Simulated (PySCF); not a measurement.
**C₂H₆Se: fields and orbitals**

Aim: take C₂H₆Se and analyse its density (charges, bond critical points, surface potential), see where an electron leaves and enters and measure its response to a uniform field.

The runs use PySCF 2.14.0; levels as typed in each script, gas phase, geometry from GFN2-xTB.

## (1) The system as given

9 atoms, charge 0, spin multiplicity 1.

Bond lengths: C1–Se2 1.953 Å, C1–H4 1.087 Å, C1–H5 1.086 Å, C1–H6 1.087 Å, Se2–C3 1.953 Å, C3–H7 1.086 Å, C3–H8 1.087 Å, C3–H9 1.087 Å. Angles: Se2–C1–H4 109.2°, Se2–C1–H5 107.7°, Se2–C1–H6 109.2°, H4–C1–H5 110.2°, H4–C1–H6 110.6°, H5–C1–H6 109.9°, C1–Se2–C3 96.9°, Se2–C3–H7 107.7°, Se2–C3–H8 109.2°, Se2–C3–H9 109.2°, H7–C3–H8 109.9°, H7–C3–H9 110.2°, H8–C3–H9 110.6°.

Coordinates:

```mol
C2H6Se
  3D, bonds by distance, orders not assigned

  9  8  0  0  0  0  0  0  0  0999 V2000
    1.4610    0.8211    0.0004 C   0  0
   -0.0000   -0.4744    0.0000 Se  0  0
   -1.4610    0.8211   -0.0004 C   0  0
    1.3933    1.4366    0.8944 H   0  0
    2.3941    0.2653   -0.0019 H   0  0
    1.3939    1.4365   -0.8936 H   0  0
   -2.3941    0.2653    0.0019 H   0  0
   -1.3938    1.4366    0.8936 H   0  0
   -1.3933    1.4366   -0.8944 H   0  0
  1  2  8  0
  2  3  8  0
  1  4  8  0
  1  5  8  0
  1  6  8  0
  3  7  8  0
  3  8  8  0
  3  9  8  0
M  END
```

## (2) Density, bond paths and surface potential (B3LYP/def2-svpd)

Contents of input.py:

```python
import numpy as np
from pyscf import gto, scf, dft
from pyscf.scf import atom_ks, atom_hf
from scipy.linalg import block_diag

def solve(mol, dm0=None, hcore=None):
    mf = (dft.UKS if mol.spin else dft.RKS)(mol, xc='b3lyp')
    mf.grids.level = 3
    mf = mf.density_fit(auxbasis='def2-universal-jkfit')
    mf.conv_tol, mf.max_cycle = 1e-8, 80
    if hcore is not None:
        mf.get_hcore = lambda *args: hcore
    mf.kernel(dm0)
    if not mf.converged:
        mf = mf.newton().run(mf.mo_coeff, mf.mo_occ, max_cycle=30)
    assert mf.converged, 'SCF not converged'
    return mf

mol = gto.M(atom='''
C      1.46098     0.82107     0.00043
Se    -0.00001    -0.47441     0.00000
C     -1.46097     0.82109    -0.00043
H      1.39334     1.43658     0.89440
H      2.39412     0.26528    -0.00186
H      1.39392     1.43653    -0.89358
H     -2.39411     0.26531     0.00186
H     -1.39381     1.43664     0.89357
H     -1.39332     1.43659    -0.89441
''', basis='def2-svpd', charge=0, spin=0, verbose=4)
mf = solve(mol)
mf.analyze()
# spherically averaged free atoms, for the promolecule
atm = atom_ks.get_atm_nrks(mol, xc='b3lyp')
pro = block_diag(*[(atm[a[0]][2] * atm[a[0]][3]) @ atm[a[0]][2].T for a in mol._atom])
np.savez('result.npz', e=mf.e_tot, c=mf.mo_coeff, occ=mf.mo_occ, eps=mf.mo_energy, pro=pro, dip=mf.dip_moment(verbose=0), s2=mf.spin_square()[0])
```

On the command line:

```
$ OMP_NUM_THREADS=1 python input.py
```

## (4) Removing and adding an electron (B3LYP/def2-svpd)

Contents of input.py:

```python
import numpy as np
from pyscf import gto, scf, dft
from pyscf.scf import atom_ks, atom_hf
from scipy.linalg import block_diag

def solve(mol, dm0=None, hcore=None):
    mf = (dft.UKS if mol.spin else dft.RKS)(mol, xc='b3lyp')
    mf.grids.level = 3
    mf = mf.density_fit(auxbasis='def2-universal-jkfit')
    mf.conv_tol, mf.max_cycle = 1e-8, 80
    if hcore is not None:
        mf.get_hcore = lambda *args: hcore
    mf.kernel(dm0)
    if not mf.converged:
        mf = mf.newton().run(mf.mo_coeff, mf.mo_occ, max_cycle=30)
    assert mf.converged, 'SCF not converged'
    return mf

mol = gto.M(atom='''
C      1.46098     0.82107     0.00043
Se    -0.00001    -0.47441     0.00000
C     -1.46097     0.82109    -0.00043
H      1.39334     1.43658     0.89440
H      2.39412     0.26528    -0.00186
H      1.39392     1.43653    -0.89358
H     -2.39411     0.26531     0.00186
H     -1.39381     1.43664     0.89357
H     -1.39332     1.43659    -0.89441
''', basis='def2-svpd', charge=0, spin=0, verbose=4)
mf = solve(mol)
out = dict(e0=mf.e_tot, dm0=mf.make_rdm1(), c=mf.mo_coeff, occ=mf.mo_occ, eps=mf.mo_energy)
for name, dq, spin in [('cation', 1, 1)]:
    ion = mol.copy().set(charge=mol.charge + dq, spin=spin).build()
    mi = solve(ion)
    if spin and dq > 0 and mol.nao < 130:
        c, _, stable, _ = mi.stability(return_status=True)
        if not stable:
            mi = solve(ion, mi.make_rdm1(c, mi.mo_occ))
    print(name, 'vertical energy change / eV', (mi.e_tot - mf.e_tot) * 27.211386)
    out.update({'e_' + name: mi.e_tot, 'dm_' + name: mi.make_rdm1(), 's2_' + name: mi.spin_square()[0], 'eps_' + name: mi.mo_energy, 'occ_' + name: mi.mo_occ})
# spherically averaged free atoms, for the promolecule
atm = atom_ks.get_atm_nrks(mol, xc='b3lyp')
pro = block_diag(*[(atm[a[0]][2] * atm[a[0]][3]) @ atm[a[0]][2].T for a in mol._atom])
np.savez('result.npz', pro=pro, **out)
```

## (6) Response to an electric field (B3LYP/def2-svpd)

Edit input.py of step 4 so:

```diff
@@ -29,13 +29,10 @@
 ''', basis='def2-svpd', charge=0, spin=0, verbose=4)
+field = np.array([0.004, 0.0, 0.0])  # atomic units
+mol.set_common_orig(mol.atom_charges() @ mol.atom_coords() / mol.atom_charges().sum())
 mf = solve(mol)
-out = dict(e0=mf.e_tot, dm0=mf.make_rdm1(), c=mf.mo_coeff, occ=mf.mo_occ, eps=mf.mo_energy)
-for name, dq, spin in [('cation', 1, 1)]:
-    ion = mol.copy().set(charge=mol.charge + dq, spin=spin).build()
-    mi = solve(ion)
-    if spin and dq > 0 and mol.nao < 130:
-        c, _, stable, _ = mi.stability(return_status=True)
-        if not stable:
-            mi = solve(ion, mi.make_rdm1(c, mi.mo_occ))
-    print(name, 'vertical energy change / eV', (mi.e_tot - mf.e_tot) * 27.211386)
-    out.update({'e_' + name: mi.e_tot, 'dm_' + name: mi.make_rdm1(), 's2_' + name: mi.spin_square()[0], 'eps_' + name: mi.mo_energy, 'occ_' + name: mi.mo_occ})
+out = dict(dm0=mf.make_rdm1(), d0=mf.dip_moment(unit='AU'), e0=mf.e_tot)
+for name, sign in (('p', 1), ('m', -1)):
+    h = mf.get_hcore() + sign * np.einsum('x,xij->ij', field, mol.intor('int1e_r'))
+    mi = solve(mol, mf.make_rdm1(), h)
+    out.update({'dm' + name: mi.make_rdm1(), 'd' + name: mi.dip_moment(unit='AU'), 'e' + name: mi.e_tot})
 # spherically averaged free atoms, for the promolecule
```

(Steps that only read results are left out.)

What does the calculation give? Wanted: dipole moment; HOMO, LUMO; vertical ionisation energy; polarisability along the field.

The runs gave:

| quantity | value |
| --- | --- |
| dipole moment (B3LYP/def2-svpd) | 1.54 D |
| HOMO, LUMO (B3LYP/def2-svpd) | -5.79, -0.10 eV |
| vertical ionisation energy (B3LYP/def2-svpd) | 8.34 eV |
| polarisability along the field (B3LYP/def2-svpd) | 64.1 bohr³ |

At B3LYP/def2-svpd: The highest Hirshfeld charge is on H5 and H7 (+0.05 e), the lowest on C1 and C3 (−0.12 e). A measured dipole moment of C2H6Se is 1.41 D (NIST CCCBDB Release 22 (SRD 101), experimental dipoles); the calculated 1.54 D misses it by +0.13 D. The geometry is from GFN2-xTB, and vibration is left out. The ionisation energy from two SCF runs, 8.34 eV, lies 2.5 eV above −ε(HOMO) = 5.79 eV of the same level, B3LYP/def2-svpd, since self-interaction lifts this functional's HOMO. All values hold at the given geometry, in the gas phase.

**Sources of the measured values.**

NIST CCCBDB Release 22 (SRD 101), experimental dipoles reports, for the gas of C2H6Se: dipole moment 1.41 D.

Time and hardware: 3 timed runs behind this (inputs of 9 atoms) took 9.7 s to 2.4 min of wall time each, on one thread of Intel Xeon Platinum 8488C (Sapphire Rapids). The hosts were shared, so the times are rough.
